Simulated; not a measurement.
# TiO2: scans of the energy surface, part 2 of 4

This session takes TiO2 and sets out to relax the cell, break the symmetry and see whether a relaxation comes back and disturb the structure and relax it again.

DFT r2SCAN, scalar-relativistic, plane waves, PAW.

## (3) Full relaxation

input.yaml

```yaml
crystal:
  lattice:
    - [4.594, 0.0, 0.0]
    - [0.0, 4.594, 0.0]
    - [0.0, 0.0, 2.959]
  atoms:
    - { symbol: Ti, position: [0.0, 0.0, 0.0] }
    - { symbol: Ti, position: [0.5, 0.5, 0.5] }
    - { symbol: O, position: [0.306, 0.306, 0.0] }
    - { symbol: O, position: [0.194, 0.806, 0.5] }
    - { symbol: O, position: [0.694, 0.694, 0.0] }
    - { symbol: O, position: [0.806, 0.194, 0.5] }
basis:
  ecutwfc: 500
kpoints:
  mp_grid: { grid: [6, 6, 10] }
hamiltonian:
  xc: r2scan
scf:
  occupations: { method: gaussian, width: 0.02 }
output:
  forces: true
  stress: true
  eigenvalues: true
relax:
  adjacent_minimum: "off"
  f_tol: 0.005
  max_steps: 80
  cell: { stress_tol: 0.05 }
```

Run with:

```bash
dft run input.yaml --threads 1 --pin off --max-ram 2560MiB --backend cpu --events-out ev --progress --plain --runs-dir out
```

Log:

```text
Warning: RAYON_NUM_THREADS=1 ignored (pool sized by the plan → 1); use --threads N
Engine: dft, x86_64-unknown-linux-gnu
Pseudopotentials: kind: paw
Pseudopotential: Ti, paw, valence charge 12, recommended cutoff 500 eV (meta_gga), Ti.paw
Pseudopotential: O, paw, valence charge 6, recommended cutoff 500 eV (meta_gga), O.paw
Functional definition: r2SCAN
  parameter k0 = 0.174
  parameter k1 = 0.065
  parameter a1 = 4.9479
  exchange = r2scan_x(k0 = k0, k1 = k1, a1 = a1)
  correlation = r2scan_c
Crystal: 6 atoms, lattice volume = 62.449 Å³
Basis set: ecut = 500 eV, 1559 PW (Γ), exchange–correlation on 144×144×96 points (64 copies of the dense FFT grid, shifted against one another)
Bands: 30, of which v1, the nominal top of the filled ones, is band 24 counted from 1 (23 counted from 0)
Symmetry: 16 space group operations
Space group: P42/mnm (ITA 136), of the structure as read, at distance tolerance 4.0e-5 Å
k-points: 60 of 360
Non-local potential: Ti, projectors of the file, l = 0: 3, l = 1: 2, l = 2: 3, l = 3: 1
Non-local potential: O, projectors of the file, l = 0: 2, l = 1: 2, l = 2: 1
PAW form: soft (Blöchl's): semilocal exchange-correlation on the pseudo side does not see the compensation charge
PAW frozen core: Ti, regenerated for the run's functional (the file was generated under x = pbe(κ = 0.804, μ = 0.2195149727645171), c = pbe(β = 0.06672455060314922))
PAW frozen core: O, regenerated for the run's functional (the file was generated under x = pbe(κ = 0.804, μ = 0.2195149727645171), c = pbe(β = 0.06672455060314922))
PAW one-centre angular grid: Ti, 590 points (default); XC on 160 Gauss nodes
PAW one-centre angular grid: O, 302 points (default); XC on 160 Gauss nodes
Initial density: superposition of atomic densities (neutral atoms: chi_scale 0, normalization atom), corrected by the library's trained network
Initial wavefunctions: pseudopotential atomic-orbital guess
Functional: x = r2scan, c = r2scan; τ floored in thin density (d = 2e-4 eV/Å³)
SCF iter   1: F=—  HF=-7292.557598 eV  |F-HF|=—  |Δ(HF+E_count)|=         —  Δρ=2.74e-2  dr2=5.47e-1  dr2_τ=3.87e-1  ethr=1.77e-3  ⟨swp⟩=5.9  Hψ=7423  notcnv=0
preconditioner: auto → Resta (q_TF=auto, 2.611 Å⁻¹)  ε∞=7.3  [insulator: Δε(μ)=2.781 eV  Ē_g=10.568 eV  σ=0.020 eV  W_gap=1.00  n_scr=18 (ndim 8)  ℏωp=26.6 eV  f_vac=0.017  D(μ)=0.00/eV (n_scr^D=0)  ε∞_Penn≈7.3]
SCF iter   2: F=—  HF=-7292.579826 eV  |F-HF|=—  |Δ(HF+E_count)|=   2.22e-2  Δρ=1.21e-2  dr2=4.40e-2  dr2_τ=2.80e-2  ethr=1.14e-3  ⟨swp⟩=3.0  Hψ=3952  notcnv=0  defer=91
SCF iter   3: F=—  HF=-7292.574474 eV  |F-HF|=—  |Δ(HF+E_count)|=   5.35e-3  Δρ=4.04e-3  dr2=6.03e-3  dr2_τ=5.39e-4  ethr=9.17e-5  ⟨swp⟩=2.0  Hψ=2938  notcnv=0  defer=91
SCF iter   4: F=—  HF=-7292.574297 eV  |F-HF|=—  |Δ(HF+E_count)|=   1.77e-4  Δρ=1.16e-3  dr2=4.23e-4  dr2_τ=1.05e-4  ethr=1.26e-5  ⟨swp⟩=2.0  Hψ=2693  notcnv=0  defer=91
SCF iter   5: F=—  HF=-7292.574364 eV  |F-HF|=—  |Δ(HF+E_count)|=   6.68e-5  Δρ=1.82e-4  dr2=2.32e-5  dr2_τ=1.47e-6  ethr=8.82e-7  ⟨swp⟩=2.1  Hψ=2756  notcnv=0  defer=91
SCF iter   6: F=—  HF=-7292.574370 eV  |F-HF|=—  |Δ(HF+E_count)|=   5.35e-6  Δρ=4.79e-5  dr2=1.98e-6  dr2_τ=9.71e-8  ethr=4.82e-8  ⟨swp⟩=2.0  Hψ=3157  notcnv=0  defer=91
SCF iter   7: F=—  HF=-7292.574370 eV  |F-HF|=—  |Δ(HF+E_count)|=   4.99e-8  Δρ=2.03e-5  dr2=2.99e-7  dr2_τ=1.50e-8  ethr=4.12e-9  ⟨swp⟩=2.1  Hψ=2531  notcnv=0  defer=91
SCF iter   8: F=-7292.574370 eV  HF=-7292.574370 eV  |F-HF|=2.20e-9  |Δ(HF+E_count)|=   2.37e-8  Δρ=2.53e-6  dr2=4.54e-9  dr2_τ=7.93e-11  ethr=2.08e-10  ⟨swp⟩=8.7  Hψ=6769  notcnv=0
SCF 1 converged in 8 iterations: F = -7292.574370 eV  dr2 = 4.54e-9
relax step   1: F+E_penalty+E_count = -7292.57436960 eV  Δ(F+E_penalty+E_count) = +0.000e0 eV  max|allowed force component| = 1.337e-1 eV/Å  Δτ_max = 0.0000 Å  P = +0.232 GPa  Ω = 62.449 Å³  (8 SCF iters, dr2 threshold 1.00e-7 eV, accepted)
Crystal: 6 atoms, lattice volume = 62.472 Å³
Basis set: ecut = 500 eV, 1575 PW (Γ), exchange–correlation on 144×144×96 points (64 copies of the dense FFT grid, shifted against one another)
Initial density: handed on by an earlier stage of this run
Initial wavefunctions: those handed on with the density
iter 1 solved again at ethr=5.81e-7 eV; its pass at ethr=3.10e-3 eV (dr2=2.79e-4 eV) is discarded
SCF iter   1: F=—  HF=-7292.576552 eV  |F-HF|=—  |Δ(HF+E_count)|=         —  Δρ=8.68e-4  dr2=2.44e-4  dr2_τ=9.18e-3  ethr=5.81e-7  ⟨swp⟩=2.9  Hψ=10115  notcnv=0
preconditioner: auto → Resta (q_TF=auto, 2.611 Å⁻¹)  ε∞=7.9  [insulator: Δε(μ)=2.234 eV  Ē_g=10.105 eV  σ=0.020 eV  W_gap=1.00  n_scr=18 (ndim 8)  ℏωp=26.6 eV  f_vac=0.021  D(μ)=0.00/eV (n_scr^D=0)  ε∞_Penn≈7.9]
SCF iter   2: F=—  HF=-7292.577082 eV  |F-HF|=—  |Δ(HF+E_count)|=   5.30e-4  Δρ=4.65e-4  dr2=9.21e-5  dr2_τ=1.25e-5  ethr=5.07e-7  ⟨swp⟩=2.0  Hψ=3296  notcnv=0
SCF iter   3: F=—  HF=-7292.577092 eV  |F-HF|=—  |Δ(HF+E_count)|=   1.01e-5  Δρ=2.37e-4  dr2=2.94e-5  dr2_τ=3.31e-6  ethr=1.92e-7  ⟨swp⟩=2.5  Hψ=2520  notcnv=0
SCF iter   4: F=—  HF=-7292.577095 eV  |F-HF|=—  |Δ(HF+E_count)|=   3.05e-6  Δρ=6.51e-5  dr2=1.39e-6  dr2_τ=3.27e-7  ethr=6.12e-8  ⟨swp⟩=2.0  Hψ=2760  notcnv=0
SCF iter   5: F=-7292.577096 eV  HF=-7292.577096 eV  |F-HF|=1.66e-7  |Δ(HF+E_count)|=   8.33e-7  Δρ=2.74e-5  dr2=1.98e-7  dr2_τ=2.68e-8  ethr=1.25e-9  ⟨swp⟩=5.0  Hψ=7004  notcnv=0
SCF 2 converged in 5 iterations: F = -7292.577096 eV  dr2 = 1.98e-7
relax step   2: F+E_penalty+E_count = -7292.57709627 eV  Δ(F+E_penalty+E_count) = -2.727e-3 eV  max|allowed force component| = 2.489e-2 eV/Å  Δτ_max = 0.0072 Å  P = +0.053 GPa  Ω = 62.472 Å³  energy of the carried Pulay correction = -1.556e-5 eV  (5 SCF iters, dr2 threshold 6.00e-7 eV, accepted)
Crystal: 6 atoms, lattice volume = 62.454 Å³
iter 1 solved again at ethr=2.02e-7 eV; its pass at ethr=3.10e-3 eV (dr2=9.68e-5 eV) is discarded
SCF iter   1: F=—  HF=-7292.577684 eV  |F-HF|=—  |Δ(HF+E_count)|=         —  Δρ=4.19e-4  dr2=1.10e-4  dr2_τ=2.33e-4  ethr=2.02e-7  ⟨swp⟩=2.4  Hψ=9839  notcnv=0
preconditioner: auto → Resta (q_TF=auto, 2.611 Å⁻¹)  ε∞=7.9  [insulator: Δε(μ)=2.233 eV  Ē_g=10.107 eV  σ=0.020 eV  W_gap=1.00  n_scr=18 (ndim 8)  ℏωp=26.6 eV  f_vac=0.020  D(μ)=0.00/eV (n_scr^D=0)  ε∞_Penn≈7.9]
SCF iter   2: F=—  HF=-7292.577763 eV  |F-HF|=—  |Δ(HF+E_count)|=   7.84e-5  Δρ=2.31e-4  dr2=2.77e-5  dr2_τ=2.60e-6  ethr=2.02e-7  ⟨swp⟩=2.6  Hψ=3417  notcnv=0
SCF iter   3: F=—  HF=-7292.577757 eV  |F-HF|=—  |Δ(HF+E_count)|=   5.71e-6  Δρ=1.17e-4  dr2=9.39e-6  dr2_τ=8.27e-7  ethr=5.78e-8  ⟨swp⟩=2.2  Hψ=2717  notcnv=0
SCF iter   4: F=-7292.577756 eV  HF=-7292.577756 eV  |F-HF|=1.57e-7  |Δ(HF+E_count)|=   1.59e-6  Δρ=3.14e-5  dr2=3.15e-7  dr2_τ=2.76e-8  ethr=1.25e-9  ⟨swp⟩=3.1  Hψ=7288  notcnv=0
SCF 3 converged in 4 iterations: F = -7292.577756 eV  dr2 = 3.15e-7
relax step   3: F+E_penalty+E_count = -7292.57775575 eV  Δ(F+E_penalty+E_count) = -6.595e-4 eV  max|allowed force component| = 2.042e-2 eV/Å  Δτ_max = 0.0003 Å  P = -0.016 GPa  Ω = 62.454 Å³  energy of the carried Pulay correction = -3.151e-6 eV  (4 SCF iters, dr2 threshold 6.00e-7 eV, accepted)
Crystal: 6 atoms, lattice volume = 62.363 Å³
iter 1 solved again at ethr=3.26e-7 eV; its pass at ethr=3.10e-3 eV (dr2=1.57e-4 eV) is discarded
SCF iter   1: F=—  HF=-7292.577893 eV  |F-HF|=—  |Δ(HF+E_count)|=         —  Δρ=5.19e-4  dr2=1.70e-4  dr2_τ=7.32e-4  ethr=3.26e-7  ⟨swp⟩=2.0  Hψ=9714  notcnv=0
preconditioner: auto → Resta (q_TF=auto, 2.612 Å⁻¹)  ε∞=7.9  [insulator: Δε(μ)=2.226 eV  Ē_g=10.112 eV  σ=0.020 eV  W_gap=1.00  n_scr=18 (ndim 8)  ℏωp=26.6 eV  f_vac=0.020  D(μ)=0.00/eV (n_scr^D=0)  ε∞_Penn≈7.9]
SCF iter   2: F=—  HF=-7292.577989 eV  |F-HF|=—  |Δ(HF+E_count)|=   9.53e-5  Δρ=2.68e-4  dr2=4.14e-5  dr2_τ=4.84e-6  ethr=3.26e-7  ⟨swp⟩=2.2  Hψ=2884  notcnv=0
SCF iter   3: F=—  HF=-7292.577981 eV  |F-HF|=—  |Δ(HF+E_count)|=   7.24e-6  Δρ=1.39e-4  dr2=1.29e-5  dr2_τ=9.40e-7  ethr=8.64e-8  ⟨swp⟩=2.6  Hψ=2791  notcnv=0
SCF iter   4: F=—  HF=-7292.577980 eV  |F-HF|=—  |Δ(HF+E_count)|=   1.77e-6  Δρ=3.53e-5  dr2=3.25e-7  dr2_τ=3.53e-8  ethr=2.70e-8  ⟨swp⟩=2.0  Hψ=2754  notcnv=0
SCF iter   5: F=-7292.577980 eV  HF=-7292.577980 eV  |F-HF|=2.45e-8  |Δ(HF+E_count)|=   2.31e-7  Δρ=9.10e-6  dr2=4.42e-8  dr2_τ=6.97e-9  ethr=4.34e-10  ⟨swp⟩=5.2  Hψ=6887  notcnv=0
SCF 4 converged in 5 iterations: F = -7292.577980 eV  dr2 = 4.42e-8
relax step   4: F+E_penalty+E_count = -7292.57797972 eV  Δ(F+E_penalty+E_count) = -2.240e-4 eV  max|allowed force component| = 5.833e-4 eV/Å  Δτ_max = 0.0016 Å  P = +0.184 GPa  Ω = 62.363 Å³  energy of the carried Pulay correction = +5.819e-5 eV  (5 SCF iters, dr2 threshold 2.08e-7 eV, accepted)
Crystal: 6 atoms, lattice volume = 62.434 Å³
iter 1 solved again at ethr=4.84e-8 eV; its pass at ethr=3.10e-3 eV (dr2=2.32e-5 eV) is discarded
SCF iter   1: F=—  HF=-7292.577906 eV  |F-HF|=—  |Δ(HF+E_count)|=         —  Δρ=1.87e-4  dr2=1.93e-5  dr2_τ=5.99e-5  ethr=4.84e-8  ⟨swp⟩=2.0  Hψ=9606  notcnv=0
preconditioner: auto → Resta (q_TF=auto, 2.611 Å⁻¹)  ε∞=7.9  [insulator: Δε(μ)=2.217 eV  Ē_g=10.098 eV  σ=0.020 eV  W_gap=1.00  n_scr=18 (ndim 8)  ℏωp=26.6 eV  f_vac=0.020  D(μ)=0.00/eV (n_scr^D=0)  ε∞_Penn≈7.9]
SCF iter   2: F=—  HF=-7292.577950 eV  |F-HF|=—  |Δ(HF+E_count)|=   4.37e-5  Δρ=6.99e-5  dr2=3.72e-6  dr2_τ=5.62e-7  ethr=4.02e-8  ⟨swp⟩=2.0  Hψ=2760  notcnv=0
SCF iter   3: F=—  HF=-7292.577949 eV  |F-HF|=—  |Δ(HF+E_count)|=   3.17e-7  Δρ=3.81e-5  dr2=1.21e-6  dr2_τ=4.84e-8  ethr=7.74e-9  ⟨swp⟩=2.6  Hψ=2357  notcnv=0
SCF iter   4: F=—  HF=-7292.577949 eV  |F-HF|=—  |Δ(HF+E_count)|=   1.69e-7  Δρ=1.24e-5  dr2=1.13e-7  dr2_τ=6.62e-9  ethr=2.51e-9  ⟨swp⟩=2.0  Hψ=2667  notcnv=0
SCF iter   5: F=-7292.577949 eV  HF=-7292.577949 eV  |F-HF|=6.99e-9  |Δ(HF+E_count)|=   4.64e-9  Δρ=4.68e-6  dr2=1.28e-8  dr2_τ=1.19e-9  ethr=2.20e-10  ⟨swp⟩=4.0  Hψ=5534  notcnv=0
SCF 5 converged in 5 iterations: F = -7292.577949 eV  dr2 = 1.28e-8
relax step   5: F+E_penalty+E_count = -7292.57794923 eV  Δ(F+E_penalty+E_count) = +3.049e-5 eV  max|allowed force component| = 3.326e-3 eV/Å  Δτ_max = 0.0000 Å  P = -0.104 GPa  Ω = 62.434 Å³  energy of the carried Pulay correction = +1.019e-5 eV  (5 SCF iters, dr2 threshold 1.05e-7 eV, accepted)
Crystal: 6 atoms, lattice volume = 62.411 Å³
iter 1 solved again at ethr=6.62e-9 eV; its pass at ethr=3.10e-3 eV (dr2=3.18e-6 eV) is discarded
SCF iter   1: F=—  HF=-7292.577970 eV  |F-HF|=—  |Δ(HF+E_count)|=         —  Δρ=6.89e-5  dr2=2.78e-6  dr2_τ=1.10e-5  ethr=6.62e-9  ⟨swp⟩=2.0  Hψ=9609  notcnv=0
preconditioner: auto → Resta (q_TF=auto, 2.611 Å⁻¹)  ε∞=7.9  [insulator: Δε(μ)=2.220 eV  Ē_g=10.103 eV  σ=0.020 eV  W_gap=1.00  n_scr=18 (ndim 8)  ℏωp=26.6 eV  f_vac=0.020  D(μ)=0.00/eV (n_scr^D=0)  ε∞_Penn≈7.9]
SCF iter   2: F=—  HF=-7292.577974 eV  |F-HF|=—  |Δ(HF+E_count)|=   4.74e-6  Δρ=3.26e-5  dr2=7.91e-7  dr2_τ=4.27e-8  ethr=5.80e-9  ⟨swp⟩=2.0  Hψ=2760  notcnv=0
SCF iter   3: F=—  HF=-7292.577974 eV  |F-HF|=—  |Δ(HF+E_count)|=   1.82e-7  Δρ=1.54e-5  dr2=1.61e-7  dr2_τ=2.04e-8  ethr=1.65e-9  ⟨swp⟩=2.5  Hψ=3164  notcnv=0
SCF iter   4: F=-7292.577974 eV  HF=-7292.577974 eV  |F-HF|=1.01e-8  |Δ(HF+E_count)|=   2.50e-8  Δρ=6.79e-6  dr2=2.69e-8  dr2_τ=1.97e-9  ethr=1.08e-10  ⟨swp⟩=4.8  Hψ=6013  notcnv=0
SCF 6 converged in 4 iterations: F = -7292.577974 eV  dr2 = 2.69e-8
relax step   6: F+E_penalty+E_count = -7292.57797422 eV  Δ(F+E_penalty+E_count) = -2.499e-5 eV  max|allowed force component| = 1.041e-5 eV/Å  Δτ_max = 0.0001 Å  P = -0.000 GPa  Ω = 62.411 Å³  energy of the carried Pulay correction = +2.554e-5 eV  (4 SCF iters, dr2 threshold 5.16e-8 eV, accepted)
Initial wavefunctions: pseudopotential atomic-orbital guess (no wavefunctions were taken with the density)
iter 1 solved again at ethr=1.06e-8 eV; its pass at ethr=3.10e-3 eV (dr2=5.09e-6 eV) is discarded
SCF iter   1: F=—  HF=-7292.577955 eV  |F-HF|=—  |Δ(HF+E_count)|=         —  Δρ=9.82e-6  dr2=3.05e-8  dr2_τ=1.81e-8  ethr=1.06e-8  ⟨swp⟩=3.0  Hψ=12219  notcnv=0
SCF iter   2: F=—  HF=-7292.577952 eV  |F-HF|=—  |Δ(HF+E_count)|=   2.55e-6  Δρ=5.22e-6  dr2=9.46e-9  dr2_τ=2.25e-9  ethr=6.35e-11  ⟨swp⟩=2.0  Hψ=2639  notcnv=0
SCF iter   3: F=—  HF=-7292.577952 eV  |F-HF|=—  |Δ(HF+E_count)|=   2.03e-9  Δρ=2.78e-6  dr2=4.19e-9  dr2_τ=5.16e-10  ethr=1.97e-11  ⟨swp⟩=2.5  Hψ=2639  notcnv=0
SCF iter   4: F=—  HF=-7292.577952 eV  |F-HF|=—  |Δ(HF+E_count)|=  5.78e-10  Δρ=6.05e-7  dr2=1.69e-10  dr2_τ=2.33e-11  ethr=8.73e-12  ⟨swp⟩=2.8  Hψ=2852  notcnv=0
SCF iter   5: F=-7292.577952 eV  HF=-7292.577952 eV  |F-HF|=0.00e0  |Δ(HF+E_count)|=  4.73e-11  Δρ=1.17e-7  dr2=5.77e-12  dr2_τ=1.22e-12  ethr=1.00e-12  ⟨swp⟩=4.0  Hψ=5756  notcnv=0
SCF 7 converged in 5 iterations: F = -7292.577952 eV  dr2 = 5.77e-12
relax step   7: F+E_penalty+E_count = -7292.57795240 eV  Δ(F+E_penalty+E_count) = +2.182e-5 eV  max|allowed force component| = 1.306e-5 eV/Å  Δτ_max = 0.0000 Å  P = -0.001 GPa  Ω = 62.411 Å³  stress off target by 1.17e-3 GPa  SCF on the basis re-selected at this cell (its energy is not comparable with the rows above)  (5 SCF iters)
basis re-selected at this cell: Δ(F+E_penalty+E_count) = +2.182e-5 eV, ΔP = -0.000 GPa vs the last step (what re-selecting the basis moved, of the pressure what is left beyond the Pulay correction that the steps carried, after the strain that the cell walked since its last selection, with what the two solves' SCF thresholds leave and, on support functions, any second-order correction that the steps lacked; it is no measure of the basis error at this ecutwfc). This SCF's stress stands 1.17e-3 GPa from its target on what of the cell is left free (relax.cell.stress_tol is 5.00e-2 GPa) and its largest allowed force component is 1.31e-5 eV/Å (relax.f_tol is 5.00e-3 eV/Å): within both
SCF converged after 5 iterations
Free energy (F): -7292.577952 eV
Harris-Foulkes:  -7292.577952 eV  (|F-HF|=0.00e0)
Internal energy: -7292.577952 eV  (E = F + TS)
E sigma→0 (E₀):  -7292.577952 eV
Fermi energy:    9.917998 eV
--- Per-component energies (eV) ---
  E_band       = -440.823973
  E_kinetic    = 1251.133320
  E_local      = -3078.980821  (includes V_loc(G=0)·N_el)
  E_nonlocal   = 191.764723
  E_hartree    = 1170.366817
  E_xc         = -482.936491
  E_vxc        = -693.267914  (∫ρ·V_xc dr)
  E_paw        = -2747.306229  (= ΣΔE_a)
  E_vpaw       = -497.806255  (= ΣTr[D̂ρ^β])
  E_aug_tail   = 0.004760  (compensation charges beyond the density's cutoff)
  E_vtau       = 45.594668  (kinetic-family band-sum trace: ∫τ·v_τ [+ j·A + Jᵃ·Aᵃ] dr)
  E_ewald      = -3595.989352
  E_core_change = -0.634678  (= ΣΔE_core)
  E_smearing   = -0.000000  (= −TS)
  E_closure    = -0.000000  (closes the sum)
  Σ components = -7292.577952   (vs F -7292.577952, Δ=0.00e0)
--- Forces (eV/Å), atoms counted from 1 ---
  atom   1  Ti    -0.00000000    -0.00000000     0.00000000
  atom   2  Ti     0.00000000     0.00000000     0.00000000
  atom   3  O     -0.00001306    -0.00001306     0.00000000
  atom   4  O      0.00001306    -0.00001306     0.00000000
  atom   5  O      0.00001306     0.00001306     0.00000000
  atom   6  O     -0.00001306     0.00001306     0.00000000
  max |Σ_I F_I| component: 1.79e-18 eV/Å
--- Stress (GPa, compression-positive) ---
       -0.001170       0.000000       0.000000
        0.000000      -0.001170       0.000000
        0.000000       0.000000       0.000449
  P = ⅓ Tr σ = -0.0006 GPa (-0.006 kbar)
--- Band table (eV; the first three rows and the last of 60) ---
  k-point 0: bands = ["-50.3503", "-50.3329", "-25.6029", "-25.6029", "-25.4250", "-25.4250", "-25.3775", "-25.3419", "-10.4398", "-9.2904", "-8.5319", "-8.5319", "2.9389", "3.3154", "3.8056", "4.8587", "4.8587", "6.1748", "6.1748", "6.7518", "8.0625", "8.3296", "8.3296", "8.8081", "11.0279", "11.3502", "11.5692", "11.6677", "11.6677", "13.5292"]
  k-point 1: bands = ["-50.3460", "-50.3294", "-25.5908", "-25.5908", "-25.4230", "-25.4230", "-25.4224", "-25.3892", "-10.3333", "-9.2288", "-8.5839", "-8.5839", "3.0861", "3.4270", "3.9236", "4.7388", "4.7388", "6.3923", "6.3923", "6.4453", "7.6438", "8.1324", "8.1324", "8.7558", "11.2796", "11.4438", "11.5032", "11.7920", "11.7920", "13.6683"]
  k-point 2: bands = ["-50.3345", "-50.3203", "-25.5581", "-25.5581", "-25.5382", "-25.5114", "-25.4185", "-25.4185", "-10.0430", "-9.0764", "-8.7195", "-8.7195", "3.4863", "3.7211", "4.2717", "4.5982", "4.5982", "5.7554", "6.7602", "6.7910", "6.7910", "7.6209", "7.6209", "8.5359", "11.3978", "11.6264", "11.7663", "12.1013", "12.1013", "13.4273"]
  k-point 59: bands = ["-50.3003", "-50.3003", "-25.8244", "-25.8244", "-25.4525", "-25.4525", "-25.4292", "-25.4292", "-9.1604", "-9.1604", "-8.8586", "-8.8586", "4.0055", "4.0055", "4.1417", "4.1417", "5.1642", "5.1642", "5.9745", "5.9745", "7.4948", "7.4948", "8.1020", "8.1020", "11.7508", "11.7508", "12.3816", "12.3816", "12.4178", "12.4178"]
--- Relaxed structure (6 steps of the walk, 6 accepted, 1 SCFs on fresh bases) ---
  F+E_penalty+E_count = -7292.57795240 eV   max|allowed force component| = 1.306e-5 eV/Å   (the final SCF, on the basis selected at the relaxed cell)
  cell:  # Å, volume = 62.4114 Å³
    - [4.59674969134217, -2.1255550398908535e-34, 0.0]
    - [-2.1255550398908535e-34, 4.59674969134217, 0.0]
    - [0.0, 0.0, 2.9536714158123725]
  atoms:
    - { symbol: Ti, position: [9.624536318388005e-20, 3.0975519185616514e-20, 0.0] }
    - { symbol: Ti, position: [0.5, 0.5, 0.5] }
    - { symbol: O, position: [0.3046118010403676, 0.3046118010403676, 0.0] }
    - { symbol: O, position: [0.19538819895963241, 0.8046118010403676, 0.5] }
    - { symbol: O, position: [0.6953881989596323, 0.6953881989596323, 0.0] }
    - { symbol: O, position: [0.8046118010403676, 0.19538819895963241, 0.5] }
```

Run time: 4.7 min. Hardware: 1 thread of AMD EPYC (Zen 3), shared host; peak memory 0.58 GiB.

Step by step:

| step | energy from step 1 (eV/cell) | largest force component (eV/Å) | pressure (GPa) | volume (Å³) |
| --- | --- | --- | --- | --- |
| 1 | 0.0000 | 0.1337 | 0.23 | 62.45 |
| 2 | -0.0027 | 0.0249 | 0.05 | 62.47 |
| 3 | -0.0034 | 0.0204 | -0.02 | 62.45 |
| 4 | -0.0036 | 0.0006 | 0.18 | 62.36 |
| 5 | -0.0036 | 0.0033 | -0.10 | 62.43 |
| 6 | -0.0036 | 0.0000 | 0.00 | 62.41 |
| 7 | -0.0036 | 0.0000 | 0.00 | 62.41 |

Step 1 is the start. Step 7 repeats the geometry before it on a plane-wave basis chosen anew for that cell, so its energy need not be comparable with the rows above.

|  | before | after | change |
| --- | --- | --- | --- |
| a (Å) | 4.594 | 4.597 | +0.1 % |
| b (Å) | 4.594 | 4.597 | +0.1 % |
| c (Å) | 2.959 | 2.954 | -0.2 % |
| volume (Å³/atom) | 10.41 | 10.40 | -0.1 % |
| shortest distance (Å) | 1.944 | 1.948 | +0.2 % |
| space group (0.01 Å) | P4_2/mnm | P4_2/mnm | same |

Forces and stress were held to the start's 16 operations: a distortion of lower symmetry was not tested.

(Part 2 of 4 ends here.)
